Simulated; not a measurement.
# MnH2O3: one candidate of a structure search, part 2 of 4

Aim: relax a trial structure of MnH2O3 and see where it ends.

DFT PBE, scalar-relativistic, plane waves, PAW. The steps go on from the part before.

### 3 A loose first relaxation

The input, input.yaml:

```yaml
crystal:
  lattice:
    - [2.14820315, 1.24026567, 3.51805644]
    - [-2.14820315, 1.24026567, 3.51805644]
    - [0.0, -2.48053134, 3.51805644]
  atoms:
    - { symbol: Mn, position: [0.5, 0.5, 0.5], spin: 4.0 }
    - { symbol: H, position: [0.12400857, 0.12400857, 0.12400857] }
    - { symbol: H, position: [0.87599143, 0.87599143, 0.87599143] }
    - { symbol: O, position: [0.5, 0.0, 0.5] }
    - { symbol: O, position: [0.0, 0.5, 0.5] }
    - { symbol: O, position: [0.5, 0.5, 0.0] }
basis:
  ecutwfc: 420
kpoints:
  mp_grid: { grid: [6, 6, 6] }
hamiltonian:
  xc: pbe
scf:
  occupations: { method: gaussian, width: 0.1 }
  lower_state_search: "off"
output:
  forces: true
  stress: true
  eigenvalues: true
  populations: true
magnetization:
  spin_polarized: true
relax:
  adjacent_minimum: "off"
  f_tol: 0.04
  max_steps: 70
  cell: { stress_tol: 0.4 }
```

On the command line:

```sh
dft run input.yaml --threads 1 --pin off --max-ram 2560MiB --backend cpu --events-out ev --progress --plain --runs-dir out
```

Log:

```text
Warning: RAYON_NUM_THREADS=1 ignored (pool sized by the plan → 1); use --threads N
Engine: dft, x86_64-unknown-linux-gnu
Pseudopotentials: kind: paw
Pseudopotential: Mn, paw, valence charge 15, recommended cutoff 420 eV (normal), Mn.paw
Pseudopotential: H, paw, valence charge 1, recommended cutoff 420 eV (normal), H.paw
Pseudopotential: O, paw, valence charge 6, recommended cutoff 420 eV (normal), O.paw
Functional definition: PBE
  parameter kappa = 0.804
  parameter beta = 0.06672455060314922
  exchange = pbe_x(kappa = kappa, mu = beta*pi^2/3)
  correlation = pbe_c(beta = beta)
Crystal: 6 atoms, lattice volume = 56.240 Å³
Basis set: ecut = 420 eV, 1067 PW (Γ), exchange–correlation on 60×60×60 points (8 copies of the dense FFT grid, shifted against one another)
Bands: 26, of which v1, the nominal top of the filled ones, is band 18 counted from 1 (17 counted from 0)
Symmetry: 12 space group operations
Space group: R-3m (ITA 166), of the structure as read, at distance tolerance 3.8e-5 Å
Magnetic group: BNS 166.97 (UNI 1327), of the structure as read, at distance tolerance 3.8e-5 Å
k-points: 32 of 216
Non-local potential: Mn, projectors of the file, l = 0: 3, l = 1: 2, l = 2: 3, l = 3: 1
Non-local potential: H, projectors of the file, l = 0: 2, l = 1: 1
Non-local potential: O, projectors of the file, l = 0: 2, l = 1: 2, l = 2: 1
PAW form: soft (Blöchl's): semilocal exchange-correlation on the pseudo side does not see the compensation charge
PAW one-centre angular grid: Mn, 590 points (default); XC on 64 Gauss nodes
PAW one-centre angular grid: H, 110 points (default); XC on 64 Gauss nodes
PAW one-centre angular grid: O, 110 points (default); XC on 64 Gauss nodes
Initial density: superposition of atomic densities (chi_scale 0.1, normalization cell, long waves kept (reshape's long-wave potential 0.02 eV rms))
Starting moments: Σ|m| = 4 μB on 1 of 6 sites
Initial wavefunctions: pseudopotential atomic-orbital guess
Functional: x = pbe(κ = 0.804, μ = 0.2195149727645171), c = pbe(β = 0.06672455060314922)
SCF iter   1: F=—  HF=-5644.232691 eV  |F-HF|=—  |Δ(HF+E_count)|=         —  Δρ=4.87e-1 (↑1.89e-1 ↓4.87e-1)  dr2=2.74e2  dr2_m=1.46e1  M=0.287 μB ∫|m|=0.373 μB  β_m=0.30  ethr=3.10e-3  ⟨swp⟩=4.8  Hψ=6413  notcnv=0
preconditioner: auto → Kerker (q_TF=auto, 2.521 Å⁻¹)  [metal: Δε(μ)=0.033 eV  Ē_g=11.077 eV  σ=0.100 eV  W_gap=0.18  n_scr=14 (ndim 8)  ℏωp=25.7 eV  f_vac=0.000  D(μ)=2.57/eV (n_scr^D=14)]
spin=Collinear: Kerker preconditioning applied to the charge; magnetization (m = ρ↑ − ρ↓) channel mixes plain (no charge-response kernel on spin).
SCF iter   2: F=—  HF=-5635.456700 eV  |F-HF|=—  |Δ(HF+E_count)|=    8.78e0  Δρ=4.48e-1 (↑4.48e-1 ↓1.66e-1)  dr2=1.97e2  dr2_m=1.44e1  M=0.364 μB ∫|m|=0.508 μB  β_m=0.30  ethr=3.10e-3  ⟨swp⟩=4.4  Hψ=5346  notcnv=0  defer=182
Mixer restart at iter 2: flushing history
spin-set hold released at iteration 2 (the charge has settled, or the pull on large starting moments outlasts its swing): the magnetisation degrees of freedom join the quasi-Newton model from the next iteration; the mixer history was flushed
SCF iter   3: F=—  HF=-5635.571560 eV  |F-HF|=—  |Δ(HF+E_count)|=   1.15e-1  Δρ=3.91e-1 (↑2.02e-1 ↓3.91e-1)  dr2=2.20e2  dr2_m=5.66e0  M=0.482 μB ∫|m|=0.492 μB  β_m=0.24  ethr=3.10e-3  ⟨swp⟩=4.1  Hψ=5442  notcnv=0  defer=192
SCF iter   4: F=—  HF=-5620.281164 eV  |F-HF|=—  |Δ(HF+E_count)|=    1.53e1  Δρ=7.41e-2 (↑3.28e-2 ↓7.41e-2)  dr2=2.88e0  dr2_m=5.12e-1  M=2.635 μB ∫|m|=3.448 μB  β_m=0.21  ethr=3.10e-3  ⟨swp⟩=3.4  Hψ=4130  notcnv=0  defer=186
SCF iter   5: F=—  HF=-5620.039282 eV  |F-HF|=—  |Δ(HF+E_count)|=   2.42e-1  Δρ=4.99e-2 (↑3.75e-2 ↓4.99e-2)  dr2=4.52e-1  dr2_m=7.95e-1  M=2.831 μB ∫|m|=3.682 μB  β_m=0.61  ethr=3.10e-3  ⟨swp⟩=2.4  Hψ=2737  notcnv=0  defer=151
SCF iter   6: F=—  HF=-5620.269572 eV  |F-HF|=—  |Δ(HF+E_count)|=   2.30e-1  Δρ=5.28e-2 (↑1.78e-2 ↓5.28e-2)  dr2=1.30e0  dr2_m=4.20e-1  M=2.530 μB ∫|m|=4.168 μB  β_m=0.56  ethr=1.29e-3  ⟨swp⟩=2.8  Hψ=2761  notcnv=0  defer=152
SCF iter   7: F=—  HF=-5620.396510 eV  |F-HF|=—  |Δ(HF+E_count)|=   1.27e-1  Δρ=3.90e-2 (↑1.19e-2 ↓3.90e-2)  dr2=6.53e-1  dr2_m=2.65e-1  M=2.459 μB ∫|m|=4.575 μB  β_m=0.78  ethr=1.29e-3  ⟨swp⟩=2.3  Hψ=2471  notcnv=0  defer=152
SCF iter   8: F=—  HF=-5620.572591 eV  |F-HF|=—  |Δ(HF+E_count)|=   1.76e-1  Δρ=1.68e-2 (↑1.10e-2 ↓1.68e-2)  dr2=2.67e-2  dr2_m=9.82e-2  M=2.350 μB ∫|m|=5.119 μB  β_m=0.79  ethr=1.29e-3  ⟨swp⟩=2.4  Hψ=2542  notcnv=0  defer=169
SCF iter   9: F=—  HF=-5620.589052 eV  |F-HF|=—  |Δ(HF+E_count)|=   1.65e-2  Δρ=1.21e-2 (↑1.19e-2 ↓1.21e-2)  dr2=1.18e-3  dr2_m=7.41e-2  M=2.362 μB ∫|m|=5.185 μB  β_m=0.89  ethr=7.63e-5  ⟨swp⟩=1.8  Hψ=2079  notcnv=0  defer=169
SCF iter  10: F=—  HF=-5620.599786 eV  |F-HF|=—  |Δ(HF+E_count)|=   1.07e-2  Δρ=9.61e-3 (↑7.94e-3 ↓9.61e-3)  dr2=2.02e-3  dr2_m=3.89e-2  M=2.347 μB ∫|m|=5.238 μB  β_m=0.73  ethr=3.36e-6  ⟨swp⟩=2.0  Hψ=2580  notcnv=0  defer=169
SCF iter  11: F=—  HF=-5620.611461 eV  |F-HF|=—  |Δ(HF+E_count)|=   1.17e-2  Δρ=3.83e-3 (↑3.83e-3 ↓2.97e-3)  dr2=2.18e-3  dr2_m=5.64e-3  M=2.319 μB ∫|m|=5.365 μB  β_m=0.97  ethr=3.36e-6  ⟨swp⟩=2.2  Hψ=2708  notcnv=0  defer=169
SCF iter  12: F=—  HF=-5620.612478 eV  |F-HF|=—  |Δ(HF+E_count)|=   1.02e-3  Δρ=9.16e-4 (↑9.16e-4 ↓3.13e-4)  dr2=5.11e-4  dr2_m=1.19e-4  M=2.328 μB ∫|m|=5.389 μB  β_m=0.99  ethr=3.36e-6  ⟨swp⟩=2.1  Hψ=2225  notcnv=0  defer=168
SCF iter  13: F=—  HF=-5620.612468 eV  |F-HF|=—  |Δ(HF+E_count)|=   1.01e-5  Δρ=2.57e-4 (↑2.57e-4 ↓7.91e-5)  dr2=3.10e-5  dr2_m=1.17e-5  M=2.324 μB ∫|m|=5.392 μB  β_m=0.99  ethr=1.46e-6  ⟨swp⟩=1.0  Hψ=1536  notcnv=0  defer=168
SCF iter  14: F=—  HF=-5620.612478 eV  |F-HF|=—  |Δ(HF+E_count)|=   1.00e-5  Δρ=5.15e-5 (↑5.15e-5 ↓5.03e-5)  dr2=2.70e-6  dr2_m=8.64e-7  M=2.321 μB ∫|m|=5.395 μB  β_m=1.00  ethr=8.86e-8  ⟨swp⟩=2.1  Hψ=2130  notcnv=0  defer=168
SCF iter  15: F=—  HF=-5620.612479 eV  |F-HF|=—  |Δ(HF+E_count)|=   1.26e-6  Δρ=4.30e-5 (↑4.30e-5 ↓2.83e-5)  dr2=2.29e-6  dr2_m=2.20e-7  M=2.320 μB ∫|m|=5.396 μB  β_m=1.00  ethr=7.71e-9  ⟨swp⟩=1.6  Hψ=1796  notcnv=0  defer=168
SCF iter  16: F=-5620.612479 eV  HF=-5620.612479 eV  |F-HF|=4.86e-8  |Δ(HF+E_count)|=   5.75e-8  Δρ=7.18e-6 (↑7.18e-6 ↓5.20e-6)  dr2=8.59e-8  dr2_m=5.90e-9  M=2.320 μB ∫|m|=5.396 μB  ethr=2.86e-10  ⟨swp⟩=8.5  Hψ=7689  notcnv=0
SCF 1 converged in 16 iterations: F = -5620.612479 eV  dr2 = 8.59e-8
relax step   1: F+E_penalty+E_count = -5620.61247924 eV  Δ(F+E_penalty+E_count) = +0.000e0 eV  max|allowed force component| = 1.224e-1 eV/Å  Δτ_max = 0.0000 Å  P = -12.867 GPa  Ω = 56.240 Å³  (16 SCF iters, dr2 threshold 1.00e-7 eV, accepted)
[... from here on, the SCF cycles and remarks between the steps are left out ...]
relax step   2: F+E_penalty+E_count = -5620.97527105 eV  Δ(F+E_penalty+E_count) = -3.628e-1 eV  max|allowed force component| = 4.983e-2 eV/Å  Δτ_max = 0.0934 Å  P = -6.819 GPa  Ω = 52.236 Å³  energy of the carried Pulay correction = +1.876e-2 eV  (11 SCF iters, dr2 threshold 6.00e-7 eV, accepted)
relax step   3: F+E_penalty+E_count = -5621.17886565 eV  Δ(F+E_penalty+E_count) = -2.036e-1 eV  max|allowed force component| = 2.209e-2 eV/Å  Δτ_max = 0.0152 Å  P = +0.396 GPa  Ω = 49.137 Å³  energy of the carried Pulay correction = +3.426e-2 eV  (13 SCF iters, dr2 threshold 6.00e-7 eV, accepted)
relax step   4: F+E_penalty+E_count = -5621.53415546 eV  Δ(F+E_penalty+E_count) = -3.553e-1 eV  max|allowed force component| = 2.773e-1 eV/Å  Δτ_max = 0.0037 Å  P = +5.691 GPa  Ω = 47.783 Å³  energy of the carried Pulay correction = +4.132e-2 eV  (16 SCF iters, dr2 threshold 6.00e-7 eV, accepted)
relax step   5: F+E_penalty+E_count = -5622.27481810 eV  Δ(F+E_penalty+E_count) = -7.407e-1 eV  max|allowed force component| = 7.159e-1 eV/Å  Δτ_max = 0.0252 Å  P = +7.233 GPa  Ω = 47.189 Å³  energy of the carried Pulay correction = +4.448e-2 eV  (12 SCF iters, dr2 threshold 6.00e-7 eV, accepted)
relax step   6: F+E_penalty+E_count = -5623.23644618 eV  Δ(F+E_penalty+E_count) = -9.616e-1 eV  max|allowed force component| = 1.139e0 eV/Å  Δτ_max = 0.0404 Å  P = +8.262 GPa  Ω = 46.492 Å³  energy of the carried Pulay correction = +4.823e-2 eV  (12 SCF iters, dr2 threshold 6.00e-7 eV, accepted)
relax step   7: F+E_penalty+E_count = -5624.25774821 eV  Δ(F+E_penalty+E_count) = -1.021e0 eV  max|allowed force component| = 1.463e0 eV/Å  Δτ_max = 0.0552 Å  P = +9.568 GPa  Ω = 46.073 Å³  energy of the carried Pulay correction = +5.052e-2 eV  (16 SCF iters, dr2 threshold 6.00e-7 eV, accepted)
relax step   8: F+E_penalty+E_count = -5625.30553142 eV  Δ(F+E_penalty+E_count) = -1.048e0 eV  max|allowed force component| = 1.565e0 eV/Å  Δτ_max = 0.0869 Å  P = +10.300 GPa  Ω = 45.728 Å³  energy of the carried Pulay correction = +5.240e-2 eV  (13 SCF iters, dr2 threshold 6.00e-7 eV, accepted)
relax step   9: F+E_penalty+E_count = -5626.08284352 eV  Δ(F+E_penalty+E_count) = -7.773e-1 eV  max|allowed force component| = 1.793e0 eV/Å  Δτ_max = 0.1974 Å  P = +3.828 GPa  Ω = 47.362 Å³  energy of the carried Pulay correction = +4.356e-2 eV  (10 SCF iters, dr2 threshold 6.00e-7 eV, accepted)
relax step  10: F+E_penalty+E_count = -5626.55653295 eV  Δ(F+E_penalty+E_count) = -4.737e-1 eV  max|allowed force component| = 1.908e0 eV/Å  Δτ_max = 0.1951 Å  P = -1.418 GPa  Ω = 48.970 Å³  energy of the carried Pulay correction = +3.512e-2 eV  (12 SCF iters, dr2 threshold 6.00e-7 eV, accepted)
relax step  11: F+E_penalty+E_count = -5627.04056496 eV  Δ(F+E_penalty+E_count) = -4.840e-1 eV  max|allowed force component| = 1.714e0 eV/Å  Δτ_max = 0.1950 Å  P = -0.891 GPa  Ω = 49.332 Å³  energy of the carried Pulay correction = +3.326e-2 eV  (8 SCF iters, dr2 threshold 6.00e-7 eV, accepted)
relax step  12: F+E_penalty+E_count = -5627.49249735 eV  Δ(F+E_penalty+E_count) = -4.519e-1 eV  max|allowed force component| = 1.332e0 eV/Å  Δτ_max = 0.1950 Å  P = -1.198 GPa  Ω = 50.020 Å³  energy of the carried Pulay correction = +2.975e-2 eV  (9 SCF iters, dr2 threshold 6.00e-7 eV, accepted)
relax step  13: F+E_penalty+E_count = -5627.83783370 eV  Δ(F+E_penalty+E_count) = -3.453e-1 eV  max|allowed force component| = 7.194e-1 eV/Å  Δτ_max = 0.1950 Å  P = -0.462 GPa  Ω = 50.631 Å³  energy of the carried Pulay correction = +2.667e-2 eV  (8 SCF iters, dr2 threshold 6.00e-7 eV, accepted)
relax step  14: F+E_penalty+E_count = -5628.01237121 eV  Δ(F+E_penalty+E_count) = -1.745e-1 eV  max|allowed force component| = 1.399e-1 eV/Å  Δτ_max = 0.2000 Å  P = +0.617 GPa  Ω = 51.764 Å³  energy of the carried Pulay correction = +2.106e-2 eV  (11 SCF iters, dr2 threshold 6.00e-7 eV, accepted)
relax step  15: F+E_penalty+E_count = -5628.00621542 eV  Δ(F+E_penalty+E_count) = +6.156e-3 eV  max|allowed force component| = 2.075e-1 eV/Å  Δτ_max = 0.0475 Å  P = -0.658 GPa  Ω = 52.386 Å³  energy of the carried Pulay correction = +1.803e-2 eV  (7 SCF iters, dr2 threshold 6.00e-7 eV, rejected (line search))
relax step  16: F+E_penalty+E_count = -5628.01378084 eV  Δ(F+E_penalty+E_count) = -1.410e-3 eV  max|allowed force component| = 1.382e-2 eV/Å  Δτ_max = 0.0232 Å  P = +0.028 GPa  Ω = 52.099 Å³  energy of the carried Pulay correction = +1.943e-2 eV  (8 SCF iters, accepted)
relax step  17: F+E_penalty+E_count = -5628.13181781 eV  Δ(F+E_penalty+E_count) = -1.180e-1 eV  max|allowed force component| = 1.561e-3 eV/Å  Δτ_max = 0.0000 Å  P = +2.736 GPa  Ω = 52.099 Å³  stress off target by 4.26e0 GPa  SCF on the basis re-selected at this cell (its energy is not comparable with the rows above)  (9 SCF iters)
relax step  18: F+E_penalty+E_count = -5628.14641970 eV  Δ(F+E_penalty+E_count) = -1.460e-2 eV  max|allowed force component| = 1.742e-2 eV/Å  Δτ_max = 0.0208 Å  P = +0.227 GPa  Ω = 52.735 Å³  energy of the carried Pulay correction = -3.189e-3 eV  (8 SCF iters, dr2 threshold 6.00e-7 eV, accepted)
relax step  19: F+E_penalty+E_count = -5628.14644878 eV  Δ(F+E_penalty+E_count) = -2.907e-5 eV  max|allowed force component| = 1.416e-3 eV/Å  Δτ_max = 0.0010 Å  P = -0.008 GPa  Ω = 52.796 Å³  energy of the carried Pulay correction = -3.507e-3 eV  (7 SCF iters, dr2 threshold 5.93e-7 eV, accepted)
relax step  20: F+E_penalty+E_count = -5628.15118596 eV  Δ(F+E_penalty+E_count) = -4.737e-3 eV  max|allowed force component| = 1.987e-3 eV/Å  Δτ_max = 0.0000 Å  P = +0.146 GPa  Ω = 52.796 Å³  stress off target by 2.53e-1 GPa  SCF on the basis re-selected at this cell (its energy is not comparable with the rows above)  (7 SCF iters)
basis re-selected at this cell: Δ(F+E_penalty+E_count) = -4.737e-3 eV, ΔP = +0.153 GPa vs the last step (what re-selecting the basis moved, of the pressure what is left beyond the Pulay correction that the steps carried, after the strain that the cell walked since its last selection, with what the two solves' SCF thresholds leave and, on support functions, any second-order correction that the steps lacked; it is no measure of the basis error at this ecutwfc). This SCF's stress stands 2.53e-1 GPa from its target on what of the cell is left free (relax.cell.stress_tol is 4.00e-1 GPa) and its largest allowed force component is 1.99e-3 eV/Å (relax.f_tol is 4.00e-2 eV/Å): within both
SCF converged after 7 iterations
Magnetization: 3.3403 μB (19.1701 up, 15.8299 down)
Absolute magnetization: 3.4569 μB (∫|ρ↑−ρ↓|, with the PAW one-centre terms)
Spin contamination: 0.0366 ħ² per cell (⟨S²⟩ above its minimum at these occupations)
Per-site moments (μB) at R_I (Å): [(2.4002148977780133, 0.7481670241153179), (0.002277802997597996, 0.6171164288641722), (0.0022778029975979858, 0.6171164288641722), (0.11913500210194977, 0.6171164288641722), (0.11913500210195002, 0.6171164288641722), (0.11913500210195005, 0.6171164288641722)]
Free energy (F): -5628.151186 eV
Harris-Foulkes:  -5628.151186 eV  (|F-HF|=5.78e-10)
Internal energy: -5628.141434 eV  (E = F + TS)
E sigma→0 (E₀):  -5628.146310 eV
Entropy (-TS):   -0.009752 eV (-1.625 meV/atom)
Fermi energy:    5.313653 eV
--- Per-component energies (eV) ---
  E_band       = -447.457671
  E_kinetic    = 845.482342
  E_local      = -4133.256231  (includes V_loc(G=0)·N_el)
  E_nonlocal   = 385.748758
  E_hartree    = 1649.595607
  E_xc         = -349.613031
  E_vxc        = -446.881373  (∫ρ·V_xc dr)
  E_paw        = -1770.220911  (= ΣΔE_a)
  E_vpaw       = -397.749884  (= ΣTr[D̂ρ^β])
  E_aug_tail   = 0.005906  (compensation charges beyond the density's cutoff)
  E_ewald      = -2255.883874
  E_smearing   = -0.009752  (= −TS)
  E_closure    = -0.000000  (closes the sum)
  Σ components = -5628.151186   (vs F -5628.151186, Δ=0.00e0)
--- Forces (eV/Å), atoms counted from 1 ---
  atom   1  Mn     0.00000000     0.00000000    -0.00000000
  atom   2  H      0.00000000    -0.00000000    -0.00198727
  atom   3  H     -0.00000000     0.00000000     0.00198727
  atom   4  O      0.00000000     0.00000000     0.00000000
  atom   5  O      0.00000000    -0.00000000     0.00000000
  atom   6  O     -0.00000000     0.00000000     0.00000000
  max |Σ_I F_I| component: 8.41e-29 eV/Å
--- Stress (GPa, compression-positive) ---
        0.253071       0.000000      -0.000000
        0.000000       0.253071      -0.000000
       -0.000000      -0.000000      -0.069585
  P = ⅓ Tr σ = 0.1455 GPa (1.455 kbar)
--- Band table (eV; the first three rows and the last of 64) ---
  k-point 0 ↑: bands = ["-76.3049", "-45.2299", "-44.8997", "-44.8997", "-14.4843", "-12.0299", "-12.0299", "-3.6513", "1.1484", "1.1484", "2.0073", "2.6500", "2.8435", "2.8435", "2.8642", "2.8642", "4.5065", "4.5065", "4.6959", "4.6959", "4.8691", "7.9607", "13.4255", "15.2758", "17.0649", "18.2631"]
[... 3 lines left out ...]
--- Relaxed structure (18 steps of the walk, 17 accepted, 2 SCFs on fresh bases) ---
  F+E_penalty+E_count = -5628.15118596 eV   max|allowed force component| = 1.987e-3 eV/Å   (the final SCF, on the basis selected at the relaxed cell)
  cell:  # Å, volume = 52.7959 Å³
    - [2.4285663334023524, 1.4021334263347105, 2.5841030663506714]
    - [-2.4285663334023524, 1.4021334263347105, 2.5841030663506714]
    - [-2.5498862953691807e-33, -2.8042668526694214, 2.5841030663506714]
  atoms:
    - { symbol: Mn, position: [0.5000000000000001, 0.5000000000000001, 0.5] }
    - { symbol: H, position: [0.26603897062034754, 0.26603897062034754, 0.2660389706203475] }
    - { symbol: H, position: [0.7339610293796525, 0.7339610293796525, 0.7339610293796525] }
    - { symbol: O, position: [0.5, 0.0, 0.5] }
    - { symbol: O, position: [0.0, 0.5, 0.5] }
    - { symbol: O, position: [0.5, 0.5, 0.0] }
--- Löwdin populations: 6 sites ---
  site symbol       q [e]    m [muB]
     0     Mn     13.6319     2.7335
     1      H      0.6406     0.0086
     2      H      0.6406     0.0086
     3      O      6.6419     0.1912
     4      O      6.6419     0.1912
     5      O      6.6419     0.1912
  spilling = 0.004603 (of n_electrons = 35.000000)
```

Wall time 70 s (1 thread of Intel Xeon 6975P-C (Granite Rapids), shared host); peak memory 0.41 GiB.

Step by step:

| step | E - E(step 1) (eV/cell) | largest force component (eV/Å) | pressure (GPa) | volume (Å³) |
| --- | --- | --- | --- | --- |
| 1 | 0.0000 | 0.1224 | -12.87 | 56.24 |
| 2 | -0.3628 | 0.0498 | -6.82 | 52.24 |
| 3 | -0.5664 | 0.0221 | 0.40 | 49.14 |
| 4 | -0.9217 | 0.2773 | 5.69 | 47.78 |
| 5 | -1.6623 | 0.7159 | 7.23 | 47.19 |
| 6 | -2.6240 | 1.1393 | 8.26 | 46.49 |
| 7 | -3.6453 | 1.4627 | 9.57 | 46.07 |
| 8 | -4.6931 | 1.5652 | 10.30 | 45.73 |
| 9 | -5.4704 | 1.7926 | 3.83 | 47.36 |
| 10 | -5.9441 | 1.9083 | -1.42 | 48.97 |
| 11 | -6.4281 | 1.7139 | -0.89 | 49.33 |
| 12 | -6.8800 | 1.3319 | -1.20 | 50.02 |
| 13 | -7.2254 | 0.7194 | -0.46 | 50.63 |
| 14 | -7.3999 | 0.1399 | 0.62 | 51.76 |
| 15 | -7.3937 | 0.2075 | -0.66 | 52.39 |
| 16 | -7.4013 | 0.0138 | 0.03 | 52.10 |
| 17 | -7.5193 | 0.0016 | 2.74 | 52.10 |
| 18 | -7.5339 | 0.0174 | 0.23 | 52.73 |
| 19 | -7.5340 | 0.0014 | -0.01 | 52.80 |
| 20 | -7.5387 | 0.0020 | 0.15 | 52.80 |

Step 1 is the start. Steps 17, 20 each repeat the geometry before them on a plane-wave basis chosen anew, so the energy can jump there without any move. Step 15 was tried and not accepted.

Lengths and angles in the start's conventional setting:

|  | before | after | change |
| --- | --- | --- | --- |
| a (Å) | 4.296 | 4.857 | +13.1 % |
| b (Å) | 4.296 | 4.857 | +13.1 % |
| c (Å) | 10.554 | 7.752 | -26.5 % |
| volume (Å³/atom) | 9.37 | 8.80 | -6.1 % |
| shortest distance (Å) | 2.148 | 1.496 | -30.4 % |
| space group (0.01 Å) | R-3m | R-3m | same |

Forces and stress were held to the start's 12 operations: a distortion of lower symmetry was not tested.

Per atom:

```tsv
atom	moment in the atom's sphere (μB)	Löwdin electrons
Mn1	2.40	13.63
H2	0.00	0.64
H3	0.00	0.64
O4	0.12	6.64
O5	0.12	6.64
O6	0.12	6.64
```

The Löwdin counts miss 0.16 of the 35 electrons, which the atomic orbitals do not span, so they are no charges.

(Part 2 of 4 ends here.)
